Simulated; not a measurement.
# AlGaHCl (triplet): one geometry, many settings at a displaced geometry (v1), part 2 of 2

Gaussian basis; the settings change from run to run. Earlier steps stand in the parts before.

## (7) MP2 on ROHF/cc-pVDZ

The input, in.yaml:

```yaml
crystal:
  periodic: [false, false, false]
  atoms:
    - {symbol: Cl, position_ang: [-0.024087, -0.473292, 2.418474]}
    - {symbol: Al, position_ang: [-0.024920, 0.862409, 0.788321]}
    - {symbol: Ga, position_ang: [0.023044, -0.128181, -1.548866]}
    - {symbol: H, position_ang: [-0.079733, 2.428343, 0.971598]}
basis:
  gaussian: {orbitals: cc-pVDZ}
magnetization: {spin_polarized: false, initial_magnetization: 2}
correlation: {method: mp2, electrons: outside_noble_gas}
output: {forces: true}
```

Started as:

```console
$ dft run in.yaml --threads 1 --pin off --events-out ev --progress --plain --max-ram 2393MiB
```

What it wrote:

```text
Functional definition: HF
  name "HF"
  cite "Fock, Z. Phys. 61, 126 (1930) doi:10.1007/BF01340294"
  parent pbe
  exchange = exact_x
  correlation = 0
742 factors; integrals over basis functions are off by at most 8.7e-4 eV
mean field evaluation 1: about -71435.3461 eV, gradient 1.2e1 eV
mean field evaluation 2: about -71435.3500 eV, gradient 1.2e1 eV
mean field evaluation 4: about -71436.6897 eV, gradient 1.4e0 eV
mean field evaluation 8: about -71436.7572 eV, gradient 2.2e-1 eV
mean field evaluation 16: about -71436.7238 eV, gradient 5.3e-1 eV
mean field evaluation 32: about -71436.3348 eV, gradient 8.4e-4 eV
mean field -71436.76340321 eV, -2625.2526334905 hartree, gradient 1.0e-6 eV, S^2 2.000000; 4 other end points of the search recorded, 0 dependent functions left out
mean field evaluation 64: about -71436.4356 eV, gradient 1.1e-3 eV
24 core orbitals not correlated: weight in the atoms' cores, before any rotation towards them, 1.000 or more for the frozen orbitals, at most 0.000 for the correlated occupied ones
reference -71436.76340321 eV, -2625.2526334905 hartree; 8, 6 occupied and 36, 38 virtual orbitals, 742 factors
second order -6.07208676 eV of doubles, -0.05737681 eV of singles
the calculation of the forces begins
Total energy: -71442.89286678 eV, -2625.4778871222 hartree
Atom 0 at    -0.024087    -0.473292     2.418474 Å, force     0.006702    -0.339907     0.429538 eV/Å
Atom 1 at    -0.024920     0.862409     0.788321 Å, force    -0.023098     0.371948    -0.317559 eV/Å
Atom 2 at     0.023044    -0.128181    -1.548866 Å, force     0.008406    -0.060704    -0.133821 eV/Å
Atom 3 at    -0.079733     2.428343     0.971598 Å, force     0.007990     0.028663     0.021842 eV/Å
Dipole moment:     0.007787     0.056407    -0.396664 e Å
```

Run time: 9 s. Hardware: 1 thread of Intel Xeon at 2.60GHz, shared host.

## (8) CCSD(T) on UHF/cc-pVDZ

in.yaml, as its differences from that of step 7:

```diff
@@ -9,4 +9,5 @@
   gaussian: {orbitals: cc-pVDZ}
-magnetization: {spin_polarized: false, initial_magnetization: 2}
-correlation: {method: mp2, electrons: outside_noble_gas}
+magnetization: {spin_polarized: true, initial_magnetization: 2}
+correlation: {method: ccsd_t, electrons: outside_noble_gas}
+scf: {lower_state_search: off}
 output: {forces: true}
```

Launched as before.

What it wrote:

```text
Functional definition: HF
  name "HF"
  cite "Fock, Z. Phys. 61, 126 (1930) doi:10.1007/BF01340294"
  parent pbe
  exchange = exact_x
  correlation = 0
these checks for a lower state are left out or cut short: starts, cluster_reference, orbital_swaps, neighbouring_geometries, increment
742 factors; integrals over basis functions are off by at most 8.7e-4 eV
mean field evaluation 1: about -71435.2656 eV, gradient 9.9e0 eV
mean field evaluation 2: about -71435.2696 eV, gradient 9.9e0 eV
mean field evaluation 4: about -71436.7550 eV, gradient 1.8e0 eV
mean field evaluation 8: about -71436.8733 eV, gradient 2.9e-1 eV
mean field -71436.88272806 eV, -2625.2570185981 hartree, gradient 2.6e-6 eV, S^2 2.019364; 0 other end points of the search recorded, 0 dependent functions left out
24 core orbitals not correlated: weight in the atoms' cores, before any rotation towards them, 1.000 or more for the frozen orbitals, at most 0.000 for the correlated occupied ones
reference -71436.88272806 eV, -2625.2570185981 hartree; 8, 6 occupied and 36, 38 virtual orbitals, 742 factors
second order -6.00917392 eV of doubles, -0.00000000 eV of singles
cycle   1  -6.68236113 eV  change   -6.7e-1 eV  update   7.6e-2
cycle   2  -6.93827073 eV  change   -2.6e-1 eV  update   3.1e-2
cycle   3  -6.97198713 eV  change   -3.4e-2 eV  update   1.4e-2
cycle   4  -6.97304844 eV  change   -1.1e-3 eV  update   7.5e-3
cycle   5  -6.97449887 eV  change   -1.5e-3 eV  update   3.5e-3
cycle   6  -6.97512865 eV  change   -6.3e-4 eV  update   1.4e-3
cycle   7  -6.97524389 eV  change   -1.2e-4 eV  update   5.1e-4
cycle   8  -6.97535976 eV  change   -1.2e-4 eV  update   1.8e-4
cycle   9  -6.97537474 eV  change   -1.5e-5 eV  update   8.2e-5
cycle  10  -6.97533716 eV  change    3.8e-5 eV  update   3.4e-5
cycle  11  -6.97533267 eV  change    4.5e-6 eV  update   1.5e-5
cycle  12  -6.97533122 eV  change    1.4e-6 eV  update   8.4e-6
cycle  13  -6.97533584 eV  change   -4.6e-6 eV  update   4.7e-6
cycle  14  -6.97533669 eV  change   -8.4e-7 eV  update   3.0e-6
cycle  15  -6.97533576 eV  change    9.2e-7 eV  update   2.0e-6
cycle  16  -6.97533502 eV  change    7.4e-7 eV  update   1.3e-6
cycle  17  -6.97533502 eV  change   -2.2e-9 eV  update   9.4e-7
cycle  18  -6.97533539 eV  change   -3.7e-7 eV  update   7.8e-7
cycle  19  -6.97533567 eV  change   -2.8e-7 eV  update   6.2e-7
cycle  20  -6.97533569 eV  change   -1.8e-8 eV  update   4.1e-7
cycle  21  -6.97533555 eV  change    1.4e-7 eV  update   2.0e-7
perturbative correction -0.17310602 eV, -0.0063615290 hartree
the calculation of the forces begins
Total energy: -71444.03116964 eV, -2625.5197189805 hartree
Atom 0 at    -0.024087    -0.473292     2.418474 Å, force     0.006681    -0.387117     0.505309 eV/Å
Atom 1 at    -0.024920     0.862409     0.788321 Å, force    -0.021207     0.347242    -0.392987 eV/Å
Atom 2 at     0.023044    -0.128181    -1.548866 Å, force     0.008950    -0.063691    -0.151616 eV/Å
Atom 3 at    -0.079733     2.428343     0.971598 Å, force     0.005577     0.103566     0.039294 eV/Å
Dipole moment:     0.007418     0.057691    -0.370780 e Å
Checks for a lower state left out: starts, cluster_reference, orbital_swaps, neighbouring_geometries, increment
```

Wall time 12 s (1 thread of Intel Xeon at 2.60GHz, shared host); peak memory 0.25 GiB.

From the report: ⟨S²⟩ of the determinant 2.019 (pure triplet: 2.00); correlation -7.1484 eV; T1 0.019; largest double amplitude 0.07.

## (9) HF (UHF)/cc-pVDZ

in.yaml, as its differences from that of step 8:

```diff
@@ -10,4 +10,3 @@
 magnetization: {spin_polarized: true, initial_magnetization: 2}
-correlation: {method: ccsd_t, electrons: outside_noble_gas}
-scf: {lower_state_search: off}
-output: {forces: true}
+hamiltonian: {xc: hf}
+output: {forces: true, orbitals: {seedname: orbitals}}
```

Launched as before.

What it wrote:

```text
Functional definition: HF
  name "HF"
  cite "Fock, Z. Phys. 61, 126 (1930) doi:10.1007/BF01340294"
  parent pbe
  exchange = exact_x
  correlation = 0
742 factors; integrals over basis functions are off by at most 8.7e-4 eV
mean field evaluation 1: about -71435.2656 eV, gradient 9.9e0 eV
mean field evaluation 2: about -71435.2696 eV, gradient 9.9e0 eV
mean field evaluation 4: about -71436.7550 eV, gradient 1.8e0 eV
mean field evaluation 8: about -71436.8733 eV, gradient 2.9e-1 eV
mean field evaluation 16: about -71436.6593 eV, gradient 8.9e-1 eV
mean field evaluation 32: about -71436.7263 eV, gradient 4.6e-1 eV
mean field evaluation 64: about -71436.8827 eV, gradient 2.6e-2 eV
mean field -71436.88272806 eV, -2625.2570185981 hartree, gradient 1.5e-5 eV, S^2 2.019364; 3 other end points of the search recorded, 0 dependent functions left out
the calculation of the forces begins
reference -71436.88272806 eV, -2625.2570185981 hartree; 32, 30 occupied and 36, 38 virtual orbitals, 742 factors
Total energy: -71436.88272806 eV, -2625.2570185981 hartree
Atom 0 at    -0.024087    -0.473292     2.418474 Å, force     0.006368    -0.318546     0.477666 eV/Å
Atom 1 at    -0.024920     0.862409     0.788321 Å, force    -0.023595     0.350693    -0.593540 eV/Å
Atom 2 at     0.023044    -0.128181    -1.548866 Å, force     0.006886    -0.006150     0.020771 eV/Å
Atom 3 at    -0.079733     2.428343     0.971598 Å, force     0.010340    -0.025996     0.095103 eV/Å
Dipole moment:     0.008177     0.104834    -0.407722 e Å
```

It took 4.6 s on 1 thread of Intel Xeon at 2.60GHz, shared host.

From the report: ⟨S²⟩ of the determinant 2.019 (pure triplet: 2.00).

## (10) CCSD(T)/6-31G

in.yaml, as its differences from that of step 9:

```diff
@@ -8,5 +8,6 @@
 basis:
-  gaussian: {orbitals: cc-pVDZ}
+  gaussian: {orbitals: 6-31G}
 magnetization: {spin_polarized: true, initial_magnetization: 2}
-hamiltonian: {xc: hf}
-output: {forces: true, orbitals: {seedname: orbitals}}
+hamiltonian: {xc: {name: PBE}}
+correlation: {method: ccsd_t, electrons: outside_noble_gas}
+scf: {lower_state_search: full}
```

Same command.

What it wrote:

```text
Functional definition: PBE
  name "PBE"
  cite "Perdew, Burke & Ernzerhof, Phys. Rev. Lett. 77, 3865 (1996) doi:10.1103/PhysRevLett.77.3865"
  parent pbe
  parameter kappa = 0.804
  parameter beta = 0.06672455060314922
  exchange = pbe_x(kappa = kappa, mu = beta*pi^2/3)
  correlation = pbe_c(beta = beta)
560 factors; integrals over basis functions are off by at most 1.6e-4 eV
mean field evaluation 1: about -71484.5947 eV, gradient 1.4e1 eV
mean field evaluation 2: about -71484.5937 eV, gradient 1.4e1 eV
mean field evaluation 4: about -71485.6571 eV, gradient 3.4e0 eV
mean field evaluation 8: about -71485.7826 eV, gradient 1.3e-1 eV
mean field evaluation 16: about -71485.7828 eV, gradient 3.3e-5 eV
mean field evaluation 32: about -71479.0406 eV, gradient 1.2e1 eV
mean field evaluation 64: about -71485.7649 eV, gradient 1.2e0 eV
mean field evaluation 96: about -71485.5251 eV, gradient 2.7e0 eV
mean field -71485.78280558 eV, -2627.0540633012 hartree, gradient 1.4e-6 eV, S^2 2.001911; 8 other end points of the search recorded, 0 dependent functions left out
24 core orbitals not correlated: weight in the atoms' cores, before any rotation towards them, 0.997 or more for the frozen orbitals, at most 0.000 for the correlated occupied ones
reference -71425.72554674 eV, -2624.8469997472 hartree; 8, 6 occupied and 25, 27 virtual orbitals, 560 factors
second order -2.75022783 eV of doubles, -0.37953372 eV of singles
cycle   1  -3.41592524 eV  change   -3.0e-1 eV  update   8.3e-2
cycle   2  -3.59359626 eV  change   -1.8e-1 eV  update   3.1e-2
cycle   3  -3.65619845 eV  change   -6.3e-2 eV  update   1.4e-2
cycle   4  -3.65877323 eV  change   -2.6e-3 eV  update   5.1e-3
cycle   5  -3.65865908 eV  change    1.1e-4 eV  update   2.5e-3
cycle   6  -3.65834110 eV  change    3.2e-4 eV  update   1.2e-3
cycle   7  -3.65801924 eV  change    3.2e-4 eV  update   3.8e-4
cycle   8  -3.65797677 eV  change    4.2e-5 eV  update   1.4e-4
cycle   9  -3.65800201 eV  change   -2.5e-5 eV  update   4.8e-5
cycle  10  -3.65799150 eV  change    1.1e-5 eV  update   2.0e-5
cycle  11  -3.65799194 eV  change   -4.4e-7 eV  update   1.2e-5
perturbative correction -0.08992357 eV, -0.0033046303 hartree
Total energy: -71429.47346226 eV, -2624.9847331019 hartree
```

It took 7 s on 1 thread of Intel Xeon at 2.60GHz, shared host.

From the report: ⟨S²⟩ of the determinant 2.002 (pure triplet: 2.00); correlation -3.7479 eV; T1 0.033; largest double amplitude 0.07. The orbitals are Kohn-Sham ones, so correlation energy and T1 don't compare with those on Hartree-Fock orbitals.

## (11) The runs in one table

Where basis and cores are those of an earlier UCCSDT(Q)/cc-pVDZ run (-71444.0787 eV), and the records show the same count of frozen orbitals and kind of state, the miss against it is given; a blank cell means that this couldn't be shown.

```tsv
level	correlated	functions	energy (eV)	from UCCSDT(Q) (meV)	time
MP2 on UHF/cc-pVDZ	outside noble gas	68	-71442.8919	1186.8	1.8 s
CASCI(4,6)/STO-3G (mean of several states)		37	-70619.7716		2.4 s
CASCI(14,8)/STO-3G (relativity set)		37	-71059.1239		7.5 s
CCSD on UHF/6-31G*	outside noble gas	75	-71435.7212		22 s
CCSD(T) on UHF/cc-pVDZ	outside noble gas	68	-71444.0313	47.4	24 s
MP2 on ROHF/cc-pVDZ	outside noble gas	68	-71442.8929	1185.8	9 s
CCSD(T) on UHF/cc-pVDZ	outside noble gas	68	-71444.0312	47.5	12 s
HF (UHF)/cc-pVDZ		68	-71436.8827	7196.0	4.6 s
CCSD(T)/6-31G (on PBE orbitals)	outside noble gas	57	-71429.4735		7 s
```

## (12) Outcome

This closing draws on all 2 parts.

| quantity | value |
| --- | --- |
| runs | 9 |
| quickest | MP2 on UHF/cc-pVDZ, 1.8 s |
| slowest | CCSD(T) on UHF/cc-pVDZ, 24 s |

In words: Total energies in different bases, with other cores or another treatment of relativity can't be set against each other. «valence» and «outside noble gas» are the program's key words; the logs give how many orbitals each freezes, and for Ga to Kr the 3d shell needn't follow the word's plain sense. CCSD(T) on UHF/cc-pVDZ took 14 times as long as MP2 on UHF/cc-pVDZ; the jobs differ in more than the method. Among the correlated runs with a miss given, it spans +47 to +1187 meV. Hartree-Fock, CASSCF and CASCI lack dynamic correlation by design.
